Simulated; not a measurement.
# InP3: debugging inputs, part 2 of 2

This session on InP3 sets out to alter the input in ways that users do by mistake, and trace each outcome to its cause.

DFT PBE, scalar-relativistic, plane waves, PAW. Earlier steps stand in the parts before.

The input of step 2, to which the differences refer:

```yaml
crystal:
  lattice:
    - [3.7244993001, 2.1503406735, 3.295]
    - [-3.7244993001, 2.1503406735, 3.295]
    - [0.0, -4.300681347, 3.295]
  atoms:
    - { symbol: In, position: [0.2755, 0.2755, 0.2755] }
    - { symbol: In, position: [0.7245, 0.7245, 0.7245] }
    - { symbol: P, position: [0.7963, 0.2414, 0.7963] }
    - { symbol: P, position: [0.7963, 0.7963, 0.2414] }
    - { symbol: P, position: [0.2414, 0.7963, 0.7963] }
    - { symbol: P, position: [0.2037, 0.7586, 0.2037] }
    - { symbol: P, position: [0.7586, 0.2037, 0.2037] }
    - { symbol: P, position: [0.2037, 0.2037, 0.7586] }
basis:
  ecutwfc: 420
kpoints:
  mp_grid: { grid: [6, 6, 6] }
hamiltonian:
  xc: pbe
scf:
  occupations: { method: gaussian, width: 0.1 }
output:
  forces: true
  stress: true
  eigenvalues: true
  populations: true
  write_density: true
  write_potential: true
  elf: true
  volumetric_format: npy
```

### 7 Trial 5

input.yaml, as its differences from that of step 2:

```diff
@@ -17,3 +17,3 @@
 kpoints:
-  mp_grid: { grid: [6, 6, 6] }
+  mp_grid: { grid: [1, 1, 1] }
 hamiltonian:
@@ -26,6 +26 @@
   eigenvalues: true
-  populations: true
-  write_density: true
-  write_potential: true
-  elf: true
-  volumetric_format: npy
```

Started as:

```bash
dft run input.yaml --threads 2 --pin off --max-ram 5120MiB --backend cpu --events-out ev --progress --plain --runs-dir out
```

Log, cut to the lines that bear on the results:

```text
Warning: RAYON_NUM_THREADS=2 ignored (pool sized by the plan → 2); use --threads N
[...]
Pseudopotentials: kind: paw
Pseudopotential: In, paw, valence charge 13, recommended cutoff 420 eV (normal), In.paw
Pseudopotential: P, paw, valence charge 5, recommended cutoff 420 eV (normal), P.paw
Functional definition: PBE
[...]
Crystal: 8 atoms, lattice volume = 158.337 Å³
Basis set: ecut = 420 eV, 3089 PW (Γ), exchange–correlation on 80×80×80 points (8 copies of the dense FFT grid, shifted against one another)
Bands: 36, of which v1, the nominal top of the filled ones, is band 28 counted from 1 (27 counted from 0)
Symmetry: 12 space group operations
Space group: R-3m (ITA 166), of the structure as read, at distance tolerance 5.4e-5 Å
k-points: 1
[...]
SCF iter   1: F=—  HF=-15731.674291 eV  |F-HF|=—  |Δ(HF+E_count)|=         —  Δρ=1.97e-2  dr2=6.65e-1  ethr=1.77e-3  ⟨swp⟩=11.0  Hψ=212  notcnv=0
[...]
SCF iter   8: F=-15731.513153 eV  HF=-15731.513153 eV  |F-HF|=6.60e-9  |Δ(HF+E_count)|=   7.06e-8  Δρ=2.28e-6  dr2=1.12e-8  ethr=1.79e-10  ⟨swp⟩=6.0  Hψ=143  notcnv=0
[...]
SCF converged after 8 iterations
Free energy (F): -15731.513153 eV
[...]
E sigma→0 (E₀):  -15731.512912 eV
Entropy (-TS):   -0.000482 eV (-0.060 meV/atom)
Fermi energy:    7.989500 eV
[...]
--- Forces (eV/Å), atoms counted from 1 ---
  atom   1  In     0.00000000     0.00000000    -2.67797443
  atom   2  In     0.00000000    -0.00000000     2.67797443
  atom   3  P     -0.05145043     0.02970492    -1.39737054
  atom   4  P      0.00000000    -0.05940984    -1.39737054
  atom   5  P      0.05145043     0.02970492    -1.39737054
  atom   6  P      0.05145043    -0.02970492     1.39737054
  atom   7  P     -0.05145043    -0.02970492     1.39737054
  atom   8  P     -0.00000000     0.05940984     1.39737054
[...]
--- Stress (GPa, compression-positive) ---
        8.850130      -0.000000       0.000000
       -0.000000       8.850130       0.000000
        0.000000       0.000000     -17.970635
  P = ⅓ Tr σ = -0.0901 GPa (-0.901 kbar)
--- Band table (eV) ---
[...]
```

Wall time 3.6 s (2 threads of AMD EPYC (Zen 3), shared host); peak memory 0.34 GiB.

What went wrong: The run ends without an error, yet its numbers are not those of the crystal and state that were meant. The fault is one k-point for a metal. One point can't sample a Fermi surface. It gives an energy at zero smearing 140 meV per atom below the sound run's, a pressure of -0.1 GPa against 3.1, a largest force of 2.68 eV/Å against 0.18 and a gap of 0.48 eV where the sound run has none. The cure is a converged mesh.

### 8 Trial 6

input.yaml, as its differences from that of step 2:

```diff
@@ -15,3 +15,3 @@
 basis:
-  ecutwfc: 420
+  ecutwfc: 30
 kpoints:
@@ -22,2 +22,3 @@
   occupations: { method: gaussian, width: 0.1 }
+  max_iter: 82
 output:
@@ -26,6 +27 @@
   eigenvalues: true
-  populations: true
-  write_density: true
-  write_potential: true
-  elf: true
-  volumetric_format: npy
```

Started as:

```bash
dft run input.yaml --threads 2 --pin off --max-ram 5120MiB --backend cpu --events-out ev --progress --plain --runs-dir out
```

Log, cut to the lines that bear on the results:

```text
Warning: basis.ecutwfc = 30 eV is below the records' recommended 420 eV, and the density's cutoff is lower with it unless basis.ecutrho_ratio is high enough to keep the records' density cutoff: compare with a run at a higher cutoff
Warning: RAYON_NUM_THREADS=2 ignored (pool sized by the plan → 2); use --threads N
[...]
Pseudopotentials: kind: paw
Pseudopotential: In, paw, valence charge 13, recommended cutoff 420 eV (normal), In.paw
Pseudopotential: P, paw, valence charge 5, recommended cutoff 420 eV (normal), P.paw
Functional definition: PBE
[...]
Crystal: 8 atoms, lattice volume = 158.337 Å³
Basis set: ecut = 30 eV, 63 PW (Γ), exchange–correlation on 20×20×20 points (8 copies of the dense FFT grid, shifted against one another)
Bands: 36, of which v1, the nominal top of the filled ones, is band 28 counted from 1 (27 counted from 0)
Symmetry: 12 space group operations
Space group: R-3m (ITA 166), of the structure as read, at distance tolerance 5.4e-5 Å
k-points: 32 of 216
[...]
SCF iter  13: F=-14558.141801 eV  HF=-14558.141801 eV  |F-HF|=2.78e-9  |Δ(HF+E_count)|=   3.39e-7  Δρ=1.15e-6  dr2=4.05e-9  ethr=1.79e-10  ⟨swp⟩=10.4  Hψ=6142  notcnv=0
[...]
SCF converged after 13 iterations
Free energy (F): -14558.141801 eV
[...]
E sigma→0 (E₀):  -14558.130652 eV
Entropy (-TS):   -0.022298 eV (-2.787 meV/atom)
Fermi energy:    15.219279 eV
[...]
--- Forces (eV/Å), atoms counted from 1 ---
  atom   1  In    -0.00000000     0.00000000    -4.88679731
  atom   2  In    -0.00000000    -0.00000000     4.88679731
  atom   3  P      0.55271340    -0.31910923    -6.95737143
  atom   4  P      0.00000000     0.63821846    -6.95737143
  atom   5  P     -0.55271340    -0.31910923    -6.95737143
  atom   6  P     -0.55271340     0.31910923     6.95737143
  atom   7  P      0.55271340     0.31910923     6.95737143
  atom   8  P      0.00000000    -0.63821846     6.95737143
[...]
--- Stress (GPa, compression-positive) ---
     -269.954041       0.000000       0.000000
        0.000000    -269.954041       0.000000
        0.000000       0.000000    -301.865429
  P = ⅓ Tr σ = -280.5912 GPa (-2805.912 kbar)
--- Band table (eV; the first three rows and the last of 32) ---
[...]
```

Wall time 3.7 s (2 threads of AMD EPYC (Zen 3), shared host); peak memory 0.29 GiB.

What went wrong: The run finishes without an error. The fault is a cutoff meant in rydberg typed as eV. A bare number is read in eV; 1 Ry is 13.606 eV. It gives an energy at zero smearing 147 eV per atom above the sound run's, a pressure of -280.6 GPa against 3.1 and a largest force of 6.99 eV/Å against 0.18. The cure is a cutoff in eV, here the recommended one.

### 9 Summary of results

The summary covers parts 1 to 2.

| quantity | value |
| --- | --- |
| trial 1 | a functional's name that the program doesn't know: refused |
| trial 2 | a key that the program doesn't know: refused |
| trial 3 | a cutoff far under the potentials' need: converged, wrong result |
| trial 4 | an SCF threshold too tight for the iterations allowed: not converged |
| trial 5 | one k-point for a metal: converged, wrong result |
| trial 6 | a cutoff meant in rydberg typed as eV: converged, wrong result |

**Reading.** Of the 6 altered inputs in this session: 2 refused, 1 not converged or ended by an error and 3 finished with a wrong result. Those that finish are the dangerous kind: their numbers look like results, and only the log's warnings or a comparison with a sound run give them away. In some runs cutoff or mesh lie under the advised values, so their numbers carry a basis error.
